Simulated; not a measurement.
# The bromine atom (doublet): the correlation ladder, def2-SVPD

Aim: climb from Hartree-Fock through coupled cluster and multireference methods for the bromine atom (doublet) at one geometry and basis, and see what each rung misses.

Method: def2-SVPD, core rule «outside noble gas», up to 14 orbitals frozen; program: unnamed code, Gaussian basis.

Plan: CCSD(T) on UHF; BCCD(T) on ROHF; CISD; CCSDT(Q) on ROHF; CCSDT(Q) on UHF; CISDTQ; CASSCF and MRCISD+Q, 7 electrons in 4 orbitals; CASSCF and MRCISD+Q(relaxed), 7 electrons in 4 orbitals; CASSCF and NEVPT4(SD), 7 electrons in 4 orbitals; CASSCF and NEVPT2, 7 electrons in 4 orbitals; Full CI.

6 further runs of the same task are left out: 6 set aside as unsound or not needed.

## (1) The atom

A free atom, in its lowest state of this spin that the program finds. No spin-orbit coupling is included. The filled d shell of Br may be among the frozen orbitals whatever the setting's name suggests; the logs give the count.

1 atom, charge 0, spin multiplicity 2.

In the tables R marks a restricted open-shell determinant and U an unrestricted one; 'valence' is the active space of 7 electrons in 4 orbitals; energies count from the table's Hartree-Fock row.

## (2) CCSD(T) on UHF

in.yaml reads:

```yaml
crystal:
  periodic: [false, false, false]
  atoms:
    - {symbol: Br, position_ang: [0.000000, 0.000000, 0.000000]}
basis:
  gaussian: {orbitals: def2-SVPD}
magnetization: {spin_polarized: true, initial_magnetization: 1}
correlation: {method: ccsd_t, electrons: outside_noble_gas}
```

Started as:

```
> dft run in.yaml --threads 1 --pin off --events-out ev --progress --plain --max-ram 3916MiB
```

The program printed:

```text
Functional definition: HF
  name "HF"
  cite "Fock, Z. Phys. 61, 126 (1930) doi:10.1007/BF01340294"
  parent pbe
  exchange = exact_x
  correlation = 0
276 factors; integrals over basis functions are off by at most 5.7e-5 eV
mean field evaluation 1: about -69989.8684 eV, gradient 4.0e0 eV
mean field evaluation 2: about -69989.8686 eV, gradient 4.0e0 eV
mean field evaluation 4: about -69990.0002 eV, gradient 4.8e-1 eV
mean field evaluation 8: about -69990.0014 eV, gradient 5.4e-4 eV
mean field evaluation 16: about -69990.0014 eV, gradient 4.1e-2 eV
mean field evaluation 32: about -69990.0014 eV, gradient 9.5e-6 eV
mean field evaluation 64: about -69989.9855 eV, gradient 1.4e0 eV
mean field -69990.00138523 eV, -2572.0851099805 hartree, gradient 1.5e-6 eV, S^2 0.756719; 4 other end points of the search recorded, 0 dependent functions left out
14 core orbitals not correlated: weight in the atoms' cores, before any rotation towards them, 1.000 or more for the frozen orbitals, at most 0.000 for the correlated occupied ones
reference -69990.00138523 eV, -2572.0851099805 hartree; 4, 3 occupied and 23, 24 virtual orbitals, 276 factors
second order -2.77843308 eV of doubles, -0.00000000 eV of singles
cycle   1  -3.10995317 eV  change   -3.3e-1 eV  update   3.4e-2
cycle   2  -3.19028803 eV  change   -8.0e-2 eV  update   1.1e-2
cycle   3  -3.19584694 eV  change   -5.6e-3 eV  update   2.5e-3
cycle   4  -3.19566630 eV  change    1.8e-4 eV  update   6.2e-4
cycle   5  -3.19561888 eV  change    4.7e-5 eV  update   2.6e-4
cycle   6  -3.19563857 eV  change   -2.0e-5 eV  update   7.3e-5
cycle   7  -3.19564414 eV  change   -5.6e-6 eV  update   1.5e-5
cycle   8  -3.19564297 eV  change    1.2e-6 eV  update   3.2e-6
perturbative correction -0.05373803 eV, -0.0019748363 hartree
Total energy: -69993.25076623 eV, -2572.2045225297 hartree
```

It took 0.98 s on 1 thread of Intel Xeon, shared host.

From the report: ⟨S²⟩ of the determinant 0.757 (pure doublet: 0.75); correlation -3.2494 eV; T1 0.007; largest double amplitude 0.04.

## (3) BCCD(T) on ROHF

in.yaml reads:

```yaml
crystal:
  periodic: [false, false, false]
  atoms:
    - {symbol: Br, position_ang: [0.000000, 0.000000, 0.000000]}
basis:
  gaussian: {orbitals: def2-SVPD}
magnetization: {spin_polarized: false, initial_magnetization: 1}
correlation: {method: bccd_t, electrons: outside_noble_gas}
```

Same command.

The program printed:

```text
Functional definition: HF
  name "HF"
  cite "Fock, Z. Phys. 61, 126 (1930) doi:10.1007/BF01340294"
  parent pbe
  exchange = exact_x
  correlation = 0
276 factors; integrals over basis functions are off by at most 5.7e-5 eV
mean field evaluation 1: about -69989.8595 eV, gradient 2.8e0 eV
mean field evaluation 2: about -69989.8595 eV, gradient 2.8e0 eV
mean field evaluation 4: about -69989.8999 eV, gradient 3.3e-1 eV
mean field evaluation 8: about -69989.9000 eV, gradient 4.5e-5 eV
mean field evaluation 16: about -69989.9000 eV, gradient 3.0e-2 eV
mean field evaluation 32: about -69989.9000 eV, gradient 4.4e-2 eV
mean field evaluation 64: about -69989.9000 eV, gradient 4.1e-3 eV
mean field -69989.90001825 eV, -2572.0813848125 hartree, gradient 3.9e-7 eV, S^2 0.750000; 4 other end points of the search recorded, 0 dependent functions left out
mean field evaluation 96: about -69990.0014 eV, gradient 8.9e-2 eV
14 core orbitals not correlated: weight in the atoms' cores, before any rotation towards them, 1.000 or more for the frozen orbitals, at most 0.000 for the correlated occupied ones
reference -69989.90001825 eV, -2572.0813848125 hartree; 4, 3 occupied and 23, 24 virtual orbitals, 276 factors
second order -2.82821764 eV of doubles, -0.06790274 eV of singles
cycle   1  -3.22081589 eV  change   -3.2e-1 eV  update   3.2e-2
cycle   2  -3.28899642 eV  change   -6.8e-2 eV  update   9.7e-3
cycle   3  -3.29368184 eV  change   -4.7e-3 eV  update   2.3e-3
cycle   4  -3.29347950 eV  change    2.0e-4 eV  update   5.8e-4
cycle   5  -3.29342451 eV  change    5.5e-5 eV  update   2.6e-4
cycle   6  -3.29345263 eV  change   -2.8e-5 eV  update   6.7e-5
cycle   7  -3.29345919 eV  change   -6.6e-6 eV  update   1.2e-5
cycle   8  -3.29345704 eV  change    2.2e-6 eV  update   2.6e-6
perturbative correction -0.05484784 eV, -0.0020156211 hartree
Total energy: -69993.24832313 eV, -2572.2044327472 hartree
```

It took 1.4 s on 1 thread of Intel Xeon, shared host.

From the report: correlation -3.3483 eV; largest double amplitude 0.04.

## (4) CISD

in.yaml: that of step 3 with these lines changed.

```diff
@@ -7,2 +7,2 @@
 magnetization: {spin_polarized: false, initial_magnetization: 1}
-correlation: {method: bccd_t, electrons: outside_noble_gas}
+correlation: {active_space: {ras: {orbitals: [3, 1, 23], electrons: 7, max_holes: 2, max_particles: 2}, fixed_orbitals: true}}
```

The command is unchanged.

The program printed:

```text
Functional definition: HF
  name "HF"
  cite "Fock, Z. Phys. 61, 126 (1930) doi:10.1007/BF01340294"
  parent pbe
  exchange = exact_x
  correlation = 0
276 factors; integrals over basis functions are off by at most 5.7e-5 eV
mean field evaluation 1: about -69989.8595 eV, gradient 2.8e0 eV
mean field evaluation 2: about -69989.8595 eV, gradient 2.8e0 eV
mean field evaluation 4: about -69989.8999 eV, gradient 3.3e-1 eV
mean field evaluation 8: about -69989.9000 eV, gradient 4.5e-5 eV
mean field evaluation 16: about -69989.9000 eV, gradient 1.1e-4 eV
mean field evaluation 32: about -69989.9000 eV, gradient 6.3e-5 eV
mean field -69989.90001825 eV, -2572.0813848125 hartree, gradient 3.9e-7 eV, S^2 0.750000; 3 other end points of the search recorded, 0 dependent functions left out
reference -69989.90001825 eV, -2572.0813848125 hartree; 18, 17 occupied and 23, 24 virtual orbitals, 276 factors
state -69993.08740439 eV, -2572.1985190927 hartree
Total energy: -69993.08740439 eV, -2572.1985190927 hartree
```

It took 1.3 s on 1 thread of Intel Xeon, shared host.

From the report: 1,728 determinants.

## (5) CCSDT(Q) on ROHF

in.yaml reads:

```yaml
crystal:
  periodic: [false, false, false]
  atoms:
    - {symbol: Br, position_ang: [0.000000, 0.000000, 0.000000]}
basis:
  gaussian: {orbitals: def2-SVPD}
magnetization: {spin_polarized: false, initial_magnetization: 1}
correlation: {method: ccsdt_q, electrons: outside_noble_gas}
```

The command is unchanged.

The program printed:

```text
Functional definition: HF
  name "HF"
  cite "Fock, Z. Phys. 61, 126 (1930) doi:10.1007/BF01340294"
  parent pbe
  exchange = exact_x
  correlation = 0
363 factors; integrals over basis functions are off by at most 4.3e-8 eV
mean field evaluation 1: about -69989.8594 eV, gradient 2.8e0 eV
mean field evaluation 2: about -69989.8595 eV, gradient 2.8e0 eV
mean field evaluation 4: about -69989.8999 eV, gradient 3.3e-1 eV
mean field evaluation 8: about -69989.9000 eV, gradient 4.6e-5 eV
mean field evaluation 16: about -69989.9000 eV, gradient 4.0e-3 eV
mean field evaluation 32: about -69989.9000 eV, gradient 5.4e-2 eV
mean field -69989.90001831 eV, -2572.0813848148 hartree, gradient 3.5e-7 eV, S^2 0.750000; 4 other end points of the search recorded, 0 dependent functions left out
mean field evaluation 64: about -69989.8686 eV, gradient 4.0e0 eV
14 core orbitals not correlated: weight in the atoms' cores, before any rotation towards them, 1.000 or more for the frozen orbitals, at most 0.000 for the correlated occupied ones
reference -69989.90001831 eV, -2572.0813848148 hartree; 4, 3 occupied and 23, 24 virtual orbitals, 363 factors
second order -2.82822981 eV of doubles, -0.06790279 eV of singles
cycle   1  -3.21751174 eV  change   -3.2e-1 eV  update   3.7e-2
cycle   2  -3.35064776 eV  change   -1.3e-1 eV  update   1.4e-2
cycle   3  -3.35723385 eV  change   -6.6e-3 eV  update   4.1e-3
cycle   4  -3.35649626 eV  change    7.4e-4 eV  update   1.6e-3
cycle   5  -3.35681892 eV  change   -3.2e-4 eV  update   6.4e-4
cycle   6  -3.35669867 eV  change    1.2e-4 eV  update   2.7e-4
cycle   7  -3.35677175 eV  change   -7.3e-5 eV  update   8.0e-5
cycle   8  -3.35679783 eV  change   -2.6e-5 eV  update   2.2e-5
cycle   9  -3.35678312 eV  change    1.5e-5 eV  update   5.9e-6
cycle  10  -3.35678229 eV  change    8.3e-7 eV  update   1.8e-6
cycle  11  -3.35678325 eV  change   -9.6e-7 eV  update   5.1e-7
cycle  12  -3.35678338 eV  change   -1.3e-7 eV  update   1.7e-7
perturbative correction -0.00418862 eV, -0.0001539288 hartree
Total energy: -69993.26099031 eV, -2572.2048982575 hartree
```

Wall time 4.2 s (1 thread of Intel Xeon, shared host).

From the report: correlation -3.3610 eV; T1 0.012; largest double amplitude 0.04.

## (6) CCSDT(Q) on UHF

in.yaml reads:

```yaml
crystal:
  periodic: [false, false, false]
  atoms:
    - {symbol: Br, position_ang: [0.000000, 0.000000, 0.000000]}
basis:
  gaussian: {orbitals: def2-SVPD}
magnetization: {spin_polarized: true, initial_magnetization: 1}
correlation: {method: ccsdt_q, electrons: outside_noble_gas}
```

Launched as before.

The program printed:

```text
Functional definition: HF
  name "HF"
  cite "Fock, Z. Phys. 61, 126 (1930) doi:10.1007/BF01340294"
  parent pbe
  exchange = exact_x
  correlation = 0
363 factors; integrals over basis functions are off by at most 4.3e-8 eV
mean field evaluation 1: about -69989.8684 eV, gradient 4.0e0 eV
mean field evaluation 2: about -69989.8686 eV, gradient 4.0e0 eV
mean field evaluation 4: about -69990.0003 eV, gradient 4.7e-1 eV
mean field evaluation 8: about -69990.0014 eV, gradient 1.2e-6 eV
mean field evaluation 16: about -69990.0014 eV, gradient 7.7e-3 eV
mean field evaluation 32: about -69990.0014 eV, gradient 4.4e-6 eV
mean field evaluation 64: about -69990.0014 eV, gradient 4.3e-2 eV
mean field -69990.00138540 eV, -2572.0851099867 hartree, gradient 5.0e-6 eV, S^2 0.756719; 4 other end points of the search recorded, 0 dependent functions left out
14 core orbitals not correlated: weight in the atoms' cores, before any rotation towards them, 1.000 or more for the frozen orbitals, at most 0.000 for the correlated occupied ones
reference -69990.00138540 eV, -2572.0851099867 hartree; 4, 3 occupied and 23, 24 virtual orbitals, 363 factors
second order -2.77844518 eV of doubles, -0.00000000 eV of singles
cycle   1  -3.10996293 eV  change   -3.3e-1 eV  update   3.9e-2
cycle   2  -3.24986327 eV  change   -1.4e-1 eV  update   1.4e-2
cycle   3  -3.25778127 eV  change   -7.9e-3 eV  update   4.3e-3
cycle   4  -3.25751775 eV  change    2.6e-4 eV  update   1.7e-3
cycle   5  -3.25772330 eV  change   -2.1e-4 eV  update   6.6e-4
cycle   6  -3.25766674 eV  change    5.7e-5 eV  update   2.7e-4
cycle   7  -3.25773641 eV  change   -7.0e-5 eV  update   9.1e-5
cycle   8  -3.25775209 eV  change   -1.6e-5 eV  update   2.4e-5
cycle   9  -3.25773718 eV  change    1.5e-5 eV  update   7.0e-6
cycle  10  -3.25773734 eV  change   -1.6e-7 eV  update   2.0e-6
cycle  11  -3.25773854 eV  change   -1.2e-6 eV  update   6.1e-7
cycle  12  -3.25773854 eV  change   -4.7e-9 eV  update   1.9e-7
perturbative correction -0.00406681 eV, -0.0001494526 hartree
Total energy: -69993.26319076 eV, -2572.2049791225 hartree
```

Run time: 3.5 s. Hardware: 1 thread of Intel Xeon, shared host.

From the report: ⟨S²⟩ of the determinant 0.757 (pure doublet: 0.75); correlation -3.2618 eV; T1 0.007; largest double amplitude 0.04.

## (7) CISDTQ

in.yaml reads:

```yaml
crystal:
  periodic: [false, false, false]
  atoms:
    - {symbol: Br, position_ang: [0.000000, 0.000000, 0.000000]}
basis:
  gaussian: {orbitals: def2-SVPD}
magnetization: {spin_polarized: false, initial_magnetization: 1}
correlation: {active_space: {ras: {orbitals: [3, 1, 23], electrons: 7, max_holes: 4, max_particles: 4}, fixed_orbitals: true}}
```

Same command.

The program printed:

```text
Functional definition: HF
  name "HF"
  cite "Fock, Z. Phys. 61, 126 (1930) doi:10.1007/BF01340294"
  parent pbe
  exchange = exact_x
  correlation = 0
276 factors; integrals over basis functions are off by at most 5.7e-5 eV
mean field evaluation 1: about -69989.8595 eV, gradient 2.8e0 eV
mean field evaluation 2: about -69989.8595 eV, gradient 2.8e0 eV
mean field evaluation 4: about -69989.8999 eV, gradient 3.3e-1 eV
mean field evaluation 8: about -69989.9000 eV, gradient 4.5e-5 eV
mean field evaluation 16: about -69989.9000 eV, gradient 1.1e-4 eV
mean field evaluation 32: about -69989.9000 eV, gradient 6.3e-5 eV
mean field -69989.90001825 eV, -2572.0813848125 hartree, gradient 3.9e-7 eV, S^2 0.750000; 3 other end points of the search recorded, 0 dependent functions left out
reference -69989.90001825 eV, -2572.0813848125 hartree; 18, 17 occupied and 23, 24 virtual orbitals, 276 factors
state -69993.25826561 eV, -2572.2047981266 hartree
Total energy: -69993.25826561 eV, -2572.2047981266 hartree
```

Run time: 23 s. Hardware: 1 thread of Intel Xeon, shared host.

From the report: 343,501 determinants.

[end of part 1 of 2]
